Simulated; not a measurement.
**C2H8Ge: a spread of methods and bases**

Aim: run C2H8Ge under a spread of inputs, and see what each costs and gives.

The runs use an electronic-structure code, Gaussian basis; the settings change from run to run.

## Step 1: The geometry

An earlier PBE0-D4 in a triple-zeta def2 set relaxation fixed the geometry.

SMILES `[CH3][GeH2][CH3]`, 11 atoms, charge 0, spin multiplicity 1.

Atoms are counted from 1 here; the program's logs count them from 0.

Bond lengths: C1–Ge2 1.955 Å, C1–H4 1.091 Å, C1–H5 1.091 Å, C1–H6 1.091 Å, Ge2–C3 1.955 Å, Ge2–H7 1.544 Å, Ge2–H8 1.544 Å, C3–H9 1.091 Å, C3–H10 1.091 Å, C3–H11 1.091 Å. Angles: Ge2–C1–H4 110.8°, Ge2–C1–H5 110.3°, Ge2–C1–H6 110.3°, H4–C1–H5 108.5°, H4–C1–H6 108.5°, H5–C1–H6 108.5°, C1–Ge2–C3 110.6°, C1–Ge2–H7 109.6°, C1–Ge2–H8 109.6°, C3–Ge2–H7 109.6°, C3–Ge2–H8 109.6°, H7–Ge2–H8 107.9°, Ge2–C3–H9 110.3°, Ge2–C3–H10 110.3°, Ge2–C3–H11 110.8°, H9–C3–H10 108.5°, H9–C3–H11 108.5°, H10–C3–H11 108.5°.

## Step 2: rPW86-PBE/def2-TZVPP

This run has relativity set to scalar.

The input, in.yaml:

```yaml
crystal:
  periodic: [false, false, false]
  atoms:
    - {symbol: C, position_ang: [-1.251159, 0.959395, -0.437259]}
    - {symbol: Ge, position_ang: [-0.186830, -0.675246, -0.310331]}
    - {symbol: C, position_ang: [1.439368, -0.356844, 0.726518]}
    - {symbol: H, position_ang: [-2.159711, 0.785621, -1.015086]}
    - {symbol: H, position_ang: [-0.676323, 1.747920, -0.925553]}
    - {symbol: H, position_ang: [-1.535153, 1.304043, 0.558335]}
    - {symbol: H, position_ang: [0.189293, -1.159101, -1.727032]}
    - {symbol: H, position_ang: [-1.021381, -1.784979, 0.363940]}
    - {symbol: H, position_ang: [2.044833, 0.417133, 0.252162]}
    - {symbol: H, position_ang: [1.186090, -0.028118, 1.735690]}
    - {symbol: H, position_ang: [2.036371, -1.266723, 0.799016]}
basis:
  gaussian: {orbitals: def2-TZVPP}
hamiltonian: {xc: {name: rPW86-PBE}, pseudopotentials: {relativity: scalar}}
output: {forces: true}
```

On the command line:

```console
> dft run in.yaml --threads 2 --pin off --events-out ev --progress --plain --max-ram 32768MiB --backend cpu
```

Log:

```text
Functional definition: rPW86-PBE
  name "rPW86-PBE"
  cite "Murray, Lee & Langreth, J. Chem. Theory Comput. 5, 2754 (2009) doi:10.1021/ct900365q"
  cite "Perdew, Burke & Ernzerhof, Phys. Rev. Lett. 77, 3865 (1996) doi:10.1103/PhysRevLett.77.3865"
  parent pbe
  exchange = rpw86_x
  correlation = pbe_c
1190 factors; their error is unknown
mean field evaluation 1: about -59201.7874 eV, gradient 9.2e1 eV
mean field evaluation 2: about -59174.7505 eV, gradient 1.3e2 eV
mean field evaluation 4: about -59219.2933 eV, gradient 5.2e0 eV
mean field evaluation 8: about -59219.3757 eV, gradient 1.3e-1 eV
mean field evaluation 16: about -59219.3483 eV, gradient 3.6e-4 eV
mean field -59219.34832457 eV, -2176.2709106120 hartree, gradient 1.8e-5 eV, S^2 0.000000; 0 other end points of the search recorded, 0 dependent functions left out
the calculation of the forces begins
reference -59219.34843855 eV, -2176.2709148008 hartree; 26, 26 occupied and 196, 196 virtual orbitals, 1190 factors
Total energy: -59219.34843855 eV, -2176.2709148008 hartree
Relativity: scalar
Atom 0 at    -1.251159     0.959395    -0.437259 Å, force    -0.123873     0.169443    -0.021131 eV/Å
Atom 1 at    -0.186830    -0.675246    -0.310331 Å, force    -0.078293    -0.272306    -0.126770 eV/Å
Atom 2 at     1.439368    -0.356844     0.726518 Å, force     0.178742     0.021357     0.109982 eV/Å
Atom 3 at    -2.159711     0.785621    -1.015086 Å, force    -0.075078    -0.019297    -0.049229 eV/Å
Atom 4 at    -0.676323     1.747920    -0.925553 Å, force     0.052817     0.065283    -0.043357 eV/Å
Atom 5 at    -1.535153     1.304043     0.558335 Å, force    -0.023047     0.025853     0.087848 eV/Å
Atom 6 at     0.189293    -1.159101    -1.727032 Å, force    -0.005251    -0.004997     0.006178 eV/Å
Atom 7 at    -1.021381    -1.784979     0.363940 Å, force     0.003579    -0.000598    -0.008841 eV/Å
Atom 8 at     2.044833     0.417133     0.252162 Å, force     0.049737     0.066724    -0.044680 eV/Å
Atom 9 at     1.186090    -0.028118     1.735690 Å, force    -0.026136     0.027457     0.086559 eV/Å
Atom 10 at     2.036371    -1.266723     0.799016 Å, force     0.046803    -0.078919     0.003442 eV/Å
Dipole moment:     0.038659     0.134407     0.062613 e Å
```

It took 8 s on 2 threads, shared host.

Largest force 0.310 eV/Å, dipole 0.74 D.

## Step 3: BLYP/def2-mTZVPP

This run has D3(BJ) dispersion, relativity set to none.

Changes to in.yaml since step 2:

```diff
@@ -15,4 +15,4 @@
 basis:
-  gaussian: {orbitals: def2-TZVPP}
-hamiltonian: {xc: {name: rPW86-PBE}, pseudopotentials: {relativity: scalar}}
+  gaussian: {orbitals: def2-mTZVPP}
+hamiltonian: {xc: {name: BLYP}, dispersion: d3bj, pseudopotentials: {relativity: none}}
 output: {forces: true}
```

Same command.

Log:

```text
Functional definition: BLYP
  name "BLYP"
  cite "Becke, Phys. Rev. A 38, 3098 (1988) doi:10.1103/PhysRevA.38.3098"
  cite "Lee, Yang & Parr, Phys. Rev. B 37, 785 (1988) doi:10.1103/PhysRevB.37.785"
  parameter beta = 0.0042
  parameter a = 0.04918
  parameter b = 0.132
  parameter c = 0.2533
  parameter d = 0.349
  exchange = b88_x(beta = beta)
  correlation = lyp_c(a = a, b = b, c = c, d = d)
1175 factors; their error is unknown
mean field evaluation 1: about -58708.2570 eV, gradient 8.5e1 eV
mean field evaluation 2: about -58684.5126 eV, gradient 1.2e2 eV
mean field evaluation 4: about -58723.4284 eV, gradient 3.8e0 eV
mean field evaluation 8: about -58723.4742 eV, gradient 7.4e-2 eV
mean field evaluation 16: about -58723.4492 eV, gradient 2.6e-5 eV
mean field -58723.44921835 eV, -2158.0469545910 hartree, gradient 2.6e-5 eV, S^2 0.000000; 0 other end points of the search recorded, 0 dependent functions left out
the calculation of the forces begins
reference -58723.44956235 eV, -2158.0469672327 hartree; 26, 26 occupied and 88, 88 virtual orbitals, 1175 factors
Total energy: -58723.84591870 eV, -2158.0615330597 hartree
Atom 0 at    -1.251159     0.959395    -0.437259 Å, force    -0.162193     0.258756    -0.016592 eV/Å
Atom 1 at    -0.186830    -0.675246    -0.310331 Å, force    -0.128692    -0.447489    -0.208380 eV/Å
Atom 2 at     1.439368    -0.356844     0.726518 Å, force     0.252657     0.055762     0.163075 eV/Å
Atom 3 at    -2.159711     0.785621    -1.015086 Å, force    -0.184306    -0.017861    -0.112017 eV/Å
Atom 4 at    -0.676323     1.747920    -0.925553 Å, force     0.096986     0.167936    -0.091171 eV/Å
Atom 5 at    -1.535153     1.304043     0.558335 Å, force    -0.063448     0.084785     0.186181 eV/Å
Atom 6 at     0.189293    -1.159101    -1.727032 Å, force     0.031111    -0.047444    -0.125895 eV/Å
Atom 7 at    -1.021381    -1.784979     0.363940 Å, force    -0.074179    -0.102046     0.056192 eV/Å
Atom 8 at     2.044833     0.417133     0.252162 Å, force     0.131336     0.151109    -0.076228 eV/Å
Atom 9 at     1.186090    -0.028118     1.735690 Å, force    -0.029104     0.067984     0.201116 eV/Å
Atom 10 at     2.036371    -1.266723     0.799016 Å, force     0.129832    -0.171491     0.023718 eV/Å
Dipole moment:     0.030183     0.104942     0.048884 e Å
```

Wall time 2.2 s (2 threads, shared host).

Largest force 0.510 eV/Å, dipole 0.57 D.

## Step 4: rPW86-PBE/STO-3G

Set apart from the defaults: multiplicity 3, density fitting with cc-pVTZ-jkfit, rVV10 dispersion.

Changes to in.yaml since step 3:

```diff
@@ -15,4 +15,5 @@
 basis:
-  gaussian: {orbitals: def2-mTZVPP}
-hamiltonian: {xc: {name: BLYP}, dispersion: d3bj, pseudopotentials: {relativity: none}}
+  gaussian: {orbitals: STO-3G, fitting: {mean_field: cc-pVTZ-jkfit}}
+magnetization: {spin_polarized: true, initial_magnetization: 2}
+hamiltonian: {xc: {name: rPW86-PBE}, dispersion: rvv10}
 output: {forces: true}
```

The command is unchanged.

Log:

```text
Functional definition: rPW86-PBE+rVV10
  name "rPW86-PBE+rVV10"
  cite "Murray, Lee & Langreth, J. Chem. Theory Comput. 5, 2754 (2009) doi:10.1021/ct900365q"
  cite "Perdew, Burke & Ernzerhof, Phys. Rev. Lett. 77, 3865 (1996) doi:10.1103/PhysRevLett.77.3865"
  cite "Vydrov & Van Voorhis, J. Chem. Phys. 133, 244103 (2010) doi:10.1063/1.3521275"
  cite "Sabatini, Gorni & de Gironcoli, Phys. Rev. B 87, 041108(R) (2013) doi:10.1103/PhysRevB.87.041108"
  parent "pbe"
  exchange = rpw86_x
  correlation = pbe_c + rvv10(6.3, 0.0093)
605 factors; integrals over basis functions are off by at most 1.8e-2 eV
mean field evaluation 1: about -57968.8494 eV, gradient 1.6e2 eV
mean field evaluation 2: about -58009.5932 eV, gradient 5.8e1 eV
mean field evaluation 4: about -57524.6547 eV, gradient 4.9e2 eV
mean field evaluation 8: about -58034.1465 eV, gradient 4.1e1 eV
mean field evaluation 16: about -58055.5745 eV, gradient 9.0e-2 eV
mean field evaluation 32: about -58056.3461 eV, gradient 3.6e-1 eV
mean field evaluation 64: about -58056.2736 eV, gradient 5.7e-1 eV
mean field evaluation 96: about -58056.2414 eV, gradient 9.4e-1 eV
mean field -58056.35001748 eV, -2133.5315111350 hartree, gradient 1.8e-5 eV, S^2 2.001615; 10 other end points of the search recorded, 0 dependent functions left out
the calculation of the forces begins
reference -58056.35009413 eV, -2133.5315139518 hartree; 27, 25 occupied and 9, 11 virtual orbitals, 605 factors
Total energy: -58056.35009413 eV, -2133.5315139518 hartree
Atom 0 at    -1.251159     0.959395    -0.437259 Å, force    -6.010154     8.182575    -1.029844 eV/Å
Atom 1 at    -0.186830    -0.675246    -0.310331 Å, force     3.800246    -5.671869     0.501959 eV/Å
Atom 2 at     1.439368    -0.356844     0.726518 Å, force     0.381587    -0.683528     0.017375 eV/Å
Atom 3 at    -2.159711     0.785621    -1.015086 Å, force    -0.600664    -0.362627    -0.456092 eV/Å
Atom 4 at    -0.676323     1.747920    -0.925553 Å, force     0.668236     0.142555    -0.299335 eV/Å
Atom 5 at    -1.535153     1.304043     0.558335 Å, force     0.075897    -0.163355     0.723666 eV/Å
Atom 6 at     0.189293    -1.159101    -1.727032 Å, force     0.027199    -0.688056     0.540883 eV/Å
Atom 7 at    -1.021381    -1.784979     0.363940 Å, force     0.621386    -0.380300    -0.485347 eV/Å
Atom 8 at     2.044833     0.417133     0.252162 Å, force     0.271141     0.281046    -0.222964 eV/Å
Atom 9 at     1.186090    -0.028118     1.735690 Å, force    -0.105851     0.085798     0.428572 eV/Å
Atom 10 at     2.036371    -1.266723     0.799016 Å, force     0.870977    -0.742239     0.281126 eV/Å
Dipole moment:     0.026197    -0.047488     0.000976 e Å
```

Run time: 22 s. Hardware: 2 threads, shared host.

Largest force 10.205 eV/Å, dipole 0.26 D, ⟨S²⟩ 2.002.

## Step 5: B3LYP/pcseg-2

Options: unrestricted orbitals, atoms shaken by 0.08 Å, density fitting with cc-pVTZ-jkfit, D3(BJ) dispersion.

The input, in.yaml:

```yaml
crystal:
  periodic: [false, false, false]
  atoms:
    - {symbol: C, position_ang: [-1.272198, 1.020254, -0.512906]}
    - {symbol: Ge, position_ang: [-0.201471, -0.716791, -0.293943]}
    - {symbol: C, position_ang: [1.549630, -0.391068, 0.763805]}
    - {symbol: H, position_ang: [-2.095746, 0.762644, -1.053254]}
    - {symbol: H, position_ang: [-0.732155, 1.786377, -0.900076]}
    - {symbol: H, position_ang: [-1.590767, 1.296227, 0.519797]}
    - {symbol: H, position_ang: [0.063176, -1.098975, -1.746028]}
    - {symbol: H, position_ang: [-0.899553, -1.853254, 0.304303]}
    - {symbol: H, position_ang: [2.144026, 0.509115, 0.191244]}
    - {symbol: H, position_ang: [1.213824, -0.003052, 1.722609]}
    - {symbol: H, position_ang: [2.173952, -1.226310, 0.740506]}
basis:
  gaussian: {orbitals: pcseg-2, fitting: {mean_field: cc-pVTZ-jkfit}}
magnetization: {spin_polarized: true, initial_magnetization: 0}
hamiltonian: {xc: {name: B3LYP}, dispersion: d3bj}
output: {forces: true}
```

The command is unchanged.

Log:

```text
Functional definition: B3LYP
  name "B3LYP"
  cite "Stephens, Devlin, Chabalowski & Frisch, J. Phys. Chem. 98, 11623 (1994) doi:10.1021/j100096a001"
  cite "Becke, Phys. Rev. A 38, 3098 (1988) doi:10.1103/PhysRevA.38.3098"
  cite "Lee, Yang & Parr, Phys. Rev. B 37, 785 (1988) doi:10.1103/PhysRevB.37.785"
  cite "Vosko, Wilk & Nusair, Can. J. Phys. 58, 1200 (1980) doi:10.1139/p80-159"
  parameter a0 = 0.2
  parameter ax = 0.72
  parameter ac = 0.81
  exchange = (1 - a0 - ax)*slater_x + ax*b88_x + a0*exact_x
  correlation = (1 - ac)*vwn_rpa_c + ac*lyp_c
605 factors; integrals over basis functions are off by at most 8.1e-1 eV
mean field evaluation 1: about -58712.5909 eV, gradient 5.5e1 eV
mean field evaluation 2: about -58702.1611 eV, gradient 6.5e1 eV
mean field evaluation 4: about -58725.9197 eV, gradient 1.8e0 eV
mean field evaluation 8: about -58725.9346 eV, gradient 4.0e-2 eV
mean field -58725.93463507 eV, -2158.1382919706 hartree, gradient 4.9e-5 eV, S^2 0.000000; 0 other end points of the search recorded, 0 dependent functions left out
the calculation of the forces begins
reference -58725.93494520 eV, -2158.1383033676 hartree; 26, 26 occupied and 189, 189 virtual orbitals, 605 factors
Total energy: -58726.25458851 eV, -2158.1500500426 hartree
Atom 0 at    -1.272198     1.020254    -0.512906 Å, force     0.702008    -2.545974     4.313794 eV/Å
Atom 1 at    -0.201471    -0.716791    -0.293943 Å, force     1.563948     2.244974    -0.532596 eV/Å
Atom 2 at     1.549630    -0.391068     0.763805 Å, force    -0.904756     3.697695    -2.582479 eV/Å
Atom 3 at    -2.095746     0.762644    -1.053254 Å, force    -2.268369    -0.438769    -1.626570 eV/Å
Atom 4 at    -0.732155     1.786377    -0.900076 Å, force     1.677312     2.034225    -1.335989 eV/Å
Atom 5 at    -1.590767     1.296227     0.519797 Å, force     0.070959    -0.011259    -0.750715 eV/Å
Atom 6 at     0.063176    -1.098975    -1.746028 Å, force     0.302407    -0.242726    -0.294768 eV/Å
Atom 7 at    -0.899553    -1.853254     0.304303 Å, force    -0.965337    -0.966569     0.764992 eV/Å
Atom 8 at     2.144026     0.509115     0.191244 Å, force    -1.468728    -2.121126     1.412487 eV/Å
Atom 9 at     1.213824    -0.003052     1.722609 Å, force     0.461606    -0.328225     0.189577 eV/Å
Atom 10 at     2.173952    -1.226310     0.740506 Å, force     0.828950    -1.322246     0.442265 eV/Å
Dipole moment:    -0.022272     0.065870     0.084419 e Å
```

It took 7.5 s on 2 threads, shared host.

Largest force 5.058 eV/Å, dipole 0.53 D, ⟨S²⟩ 0.000.

(Continued in part 2 of 2.)
